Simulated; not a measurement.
# Bi: response to strain

Aim: deform Bi (x and y strained by +1 %, z held) and compute stress, forces and field gradients with LAPW, PAW and all-electron datasets made for the crystal.

Computed with an electronic-structure code (DFT PBE, scalar-relativistic, unless a step's input says otherwise).

### Step 1. The starting structure

The structure is trigonal, space group R-3m (No. 166). The conventional cell has a = 4.546 Å, b = 4.546 Å, c = 11.862 Å, α = 90.00°, β = 90.00°, γ = 120.00°. Around Bi (site symmetry 3m) lie 6 Bi at 3.07 to 3.53 Å.

As a file:

```cif
data_structure
_symmetry_space_group_name_H-M 'P 1'
_symmetry_Int_Tables_number 1
_cell_length_a 4.7458
_cell_length_b 4.7458
_cell_length_c 4.7458
_cell_angle_alpha 57.233
_cell_angle_beta 57.233
_cell_angle_gamma 57.233
_cell_volume 70.77
loop_
_atom_site_label
_atom_site_type_symbol
_atom_site_fract_x
_atom_site_fract_y
_atom_site_fract_z
_atom_site_occupancy
Bi1 Bi 0.23389 0.23389 0.23389 1
Bi2 Bi 0.76611 0.76611 0.76611 1
```

Atoms are numbered in the order of the input: Bi1, Bi2.

### Step 2. The deformed structure

Space group R-3m before, R-3m after.

### Step 3. Full-potential LAPW

input.yaml reads:

```yaml
crystal:
  lattice:
    - [2.2957296752, 1.325440146, 3.954]
    - [-2.2957296752, 1.325440146, 3.954]
    - [0.0, -2.6508802918, 3.954]
  atoms:
    - { symbol: Bi, position: [0.23389, 0.23389, 0.23389] }
    - { symbol: Bi, position: [0.76611, 0.76611, 0.76611] }
kpoints:
  mp_grid: { grid: [10, 10, 10] }
scf:
  occupations: { method: fermi_dirac, width: 0.03 }
hamiltonian:
  xc: pbe
  pseudopotentials: { kind: all_electron, lapw: { basis_error: 0.0005 } }
output:
  forces: true
  stress: true
  eigenvalues: true
```

Log (excerpt; [...] marks lines left out):

```text
LAPW: plane waves up to 7.691 Å⁻¹, error target 5.0e-4 eV per atom; small_component_spin mean_spin; Bi in spheres of 1.547 Å, 37 of its electrons in bands, Dirac shells []
[...]
Pseudopotentials: kind: all_electron
Pseudopotential: Bi, LAPW, valence charge 37, Koelling and Harmon's equation, gaussian nucleus
Functional definition: PBE
[...]
Crystal: 2 atoms, lattice volume = 72.189 Å³
Basis set: ecut = 225.3813333221112 eV, 549 PW (Γ), exchange–correlation at level 2
Bands: 45, of which v1, the nominal top of the filled ones, is band 37 counted from 1 (36 counted from 0)
Symmetry: 12 space group operations
Space group: R-3m (ITA 166), of the structure as read, at distance tolerance 4.2e-5 Å
k-points: 116 of 1000
[...]
SCF iter   1: F=—  HF=-1171411.954596 eV  |F-HF|=—  |Δ(HF+E_count)|=         —  Δρ=8.64e-3  dr2=5.08e-2  ethr=6.84e-5  ⟨swp⟩=3.0  Hψ=32668  notcnv=0
[...]
the basis was enlarged: its passes take 178.0 KiB over the memory plan, 1 of 1 planned eigensolver slots
[...]
SCF iter   7: F=-1171411.955993 eV  HF=-1171411.955993 eV  |F-HF|=8.38e-9  |Δ(HF+E_count)|=   1.37e-6  Δρ=4.93e-6  dr2=2.11e-8  ethr=1.16e-9  ⟨swp⟩=3.0  Hψ=15739  notcnv=0
[...]
SCF converged after 7 iterations
Free energy (F): -1171411.955993 eV
[...]
E sigma→0 (E₀):  -1171411.955691 eV
Entropy (-TS):   -0.000606 eV (-0.303 meV/atom)
Fermi energy:    12.837109 eV
[...]
--- Forces (eV/Å), atoms counted from 1 ---
  atom   1  Bi     0.00000000     0.00000000     0.10718182
  atom   2  Bi     0.00000000    -0.00000000    -0.10718182
[...]
--- Stress (GPa, compression-positive) ---
        0.599093      -0.000000       0.000000
       -0.000000       0.599093       0.000000
        0.000000       0.000000       1.070163
  P = ⅓ Tr σ = 0.7561 GPa (7.561 kbar)
--- Band table (eV; the first three rows and the last of 116) ---
[...]
```

Wall time 52 s (1 thread, shared host).

Read from it: pressure 0.76 GPa; no gap; largest force 0.107 eV/Å.

### Step 4. PAW with frozen cores

input.yaml: that of step 3 with these lines changed.

```diff
@@ -14,3 +14,3 @@
   xc: pbe
-  pseudopotentials: { kind: all_electron, lapw: { basis_error: 0.0005 } }
+  pseudopotentials: { kind: paw }
 output:
@@ -19 +19,2 @@
   eigenvalues: true
+  efg: { contact_densities: true }
```

Log (excerpt; [...] marks lines left out):

```text
Bi: output.efg is read without spin–orbit coupling, which moves field gradients at and beside such atoms by some per cent and up to a factor of two; PAW files take it under magnetization.noncollinear and magnetization.spin_orbit
[...]
Pseudopotentials: kind: paw
Pseudopotential: Bi, paw, valence charge 15, recommended cutoff 420 eV (normal)
Functional definition: PBE
[...]
Crystal: 2 atoms, lattice volume = 72.189 Å³
Basis set: ecut = 420 eV, 1399 PW (Γ), exchange–correlation on 64×64×64 points (8 copies of the dense FFT grid, shifted against one another)
Bands: 19, of which v1, the nominal top of the filled ones, is band 15 counted from 1 (14 counted from 0)
Symmetry: 12 space group operations
Space group: R-3m (ITA 166), of the structure as read, at distance tolerance 4.2e-5 Å
k-points: 116 of 1000
[...]
  atom   1  Bi     0.00000000     0.00000000     0.10619354
  atom   2  Bi     0.00000000    -0.00000000    -0.10619354
[...]
--- Stress (GPa, compression-positive) ---
        0.582640       0.000000       0.000000
        0.000000       0.582640       0.000000
        0.000000       0.000000       1.054829
  P = ⅓ Tr σ = 0.7400 GPa (7.400 kbar)
--- PAW observables at the nuclei: V_zz in 10²¹ V/m², potentials from the cell's mean, atoms counted from 1 ---
  atom   1  Bi V_zz =    -4.064128   η = 0.0000   by run symmetry: allowed
            electrostatic potential = -17830.328773 V   contact ρ = 17906343.578469 e/Å³
  atom   2  Bi V_zz =    -4.064128   η = 0.0000   by run symmetry: allowed
            electrostatic potential = -17830.328773 V   contact ρ = 17906343.578469 e/Å³
--- Band table (eV; the first three rows and the last of 116) ---
  k-point 0: bands = ["-13.5489", "-13.5489", "-13.4096", "-13.4096", "-13.3910", "-13.2386", "-13.2283", "-13.2283", "-13.1127", "-13.1127", "-3.5698", "1.8199", "7.9851", "8.1374", "8.1374", "11.8041", "12.2686", "12.2686", "15.0236"]
[...]
```

Run time: 9.3 s. Hardware: 1 thread, shared host.

Read from it: pressure 0.74 GPa; no gap; largest force 0.106 eV/Å; Vzz Bi1 -4.06 (η = 0.00) (10²¹ V/m²).

### Step 5. All-electron PAW on datasets made for the crystal

input.yaml: that of step 4 with these lines changed.

```diff
@@ -14,3 +14,3 @@
   xc: pbe
-  pseudopotentials: { kind: paw }
+  pseudopotentials: { kind: all_electron, datasets: crystal }
 output:
```

Log (excerpt; [...] marks lines left out):

```text
[...]
Bi: output.efg is read without spin–orbit coupling, which moves field gradients at and beside such atoms by some per cent and up to a factor of two; PAW files take it under magnetization.noncollinear and magnetization.spin_orbit
[...]
Pseudopotentials: kind: all_electron
Pseudopotential: Bi, paw, valence charge 15, recommended cutoff 260 eV (normal), Koelling and Harmon's equation, gaussian nucleus
Functional definition: PBE
[...]
Crystal: 2 atoms, lattice volume = 72.189 Å³
Basis set: ecut = 260 eV, 683 PW (Γ), exchange–correlation on 54×54×54 points (8 copies of the dense FFT grid, shifted against one another)
Bands: 19, of which v1, the nominal top of the filled ones, is band 15 counted from 1 (14 counted from 0)
Symmetry: 12 space group operations
Space group: R-3m (ITA 166), of the structure as read, at distance tolerance 4.2e-5 Å
k-points: 116 of 1000
[...]
  atom   1  Bi     0.00000000     0.00000000     0.10723931
  atom   2  Bi     0.00000000    -0.00000000    -0.10723931
[...]
--- Stress (GPa, compression-positive) ---
        0.598683       0.000000       0.000000
        0.000000       0.598683       0.000000
        0.000000       0.000000       1.069635
  P = ⅓ Tr σ = 0.7557 GPa (7.557 kbar)
--- PAW observables at the nuclei: V_zz in 10²¹ V/m², potentials from the cell's mean, atoms counted from 1 ---
  atom   1  Bi V_zz =    -4.041627   η = 0.0000   by run symmetry: allowed
            electrostatic potential = -17830.263988 V   contact ρ = 17893846.014760 e/Å³
  atom   2  Bi V_zz =    -4.041627   η = 0.0000   by run symmetry: allowed
            electrostatic potential = -17830.263988 V   contact ρ = 17893846.014760 e/Å³
--- Band table (eV; the first three rows and the last of 116) ---
  k-point 0: bands = ["-9.9988", "-9.9988", "-9.8592", "-9.8592", "-9.8412", "-9.6889", "-9.6779", "-9.6779", "-9.5628", "-9.5628", "-0.0183", "5.3713", "11.5363", "11.6888", "11.6888", "15.3556", "15.8198"]
[...]
```

It took 14 s on 1 thread, shared host.

Result: pressure 0.76 GPa; no gap; largest force 0.107 eV/Å; Vzz Bi1 -4.04 (η = 0.00) (10²¹ V/m²).

### Step 6. Stress and forces compared

Stress (GPa, compression positive):

```csv
method,xx,yy,zz,yz,xz,xy
LAPW,0.60,0.60,1.07,0.00,0.00,0.00
PAW,0.58,0.58,1.05,0.00,0.00,0.00
crystal datasets,0.60,0.60,1.07,0.00,0.00,0.00
```

Forces (eV/Å):

```csv
atom,LAPW x,LAPW y,LAPW z,PAW x,PAW y,PAW z,crystal datasets x,crystal datasets y,crystal datasets z
Bi1,0.000,0.000,0.107,0.000,0.000,0.106,0.000,0.000,0.107
Bi2,0.000,0.000,-0.107,0.000,0.000,-0.106,0.000,0.000,-0.107
```

```
          method  pressure (GPa)  largest force (eV/Å)  Vzz Bi1 (10²¹ V/m²)  SCF cycles, all passes   time
            LAPW            0.76                 0.107                    –                       7   52 s
             PAW            0.74                 0.106                -4.06                       6  9.3 s
crystal datasets            0.76                 0.107                -4.04                       7   14 s
```

### Step 7. Results

| quantity | value |
| --- | --- |
| pressure | LAPW 0.76, PAW 0.74, crystal datasets 0.76 GPa |
| largest shear or deviatoric stress (LAPW) | 0.31 GPa |

**Reading.** The largest part of the stress beyond the pressure is 0.31 GPa in size, in the zz component; the atoms are carried along and not relaxed. No run of the undeformed cell stands beside it, so the pressure holds what the given cell had before the change. PAW: stress within 0.02 GPa of LAPW, forces within 1 meV/Å. Crystal datasets: stress within 0.01 GPa of LAPW, forces within 1 meV/Å. Spin-orbit coupling is left out, though the cell holds Bi; in elements this heavy it can shift bands and gaps by tenths of an eV.
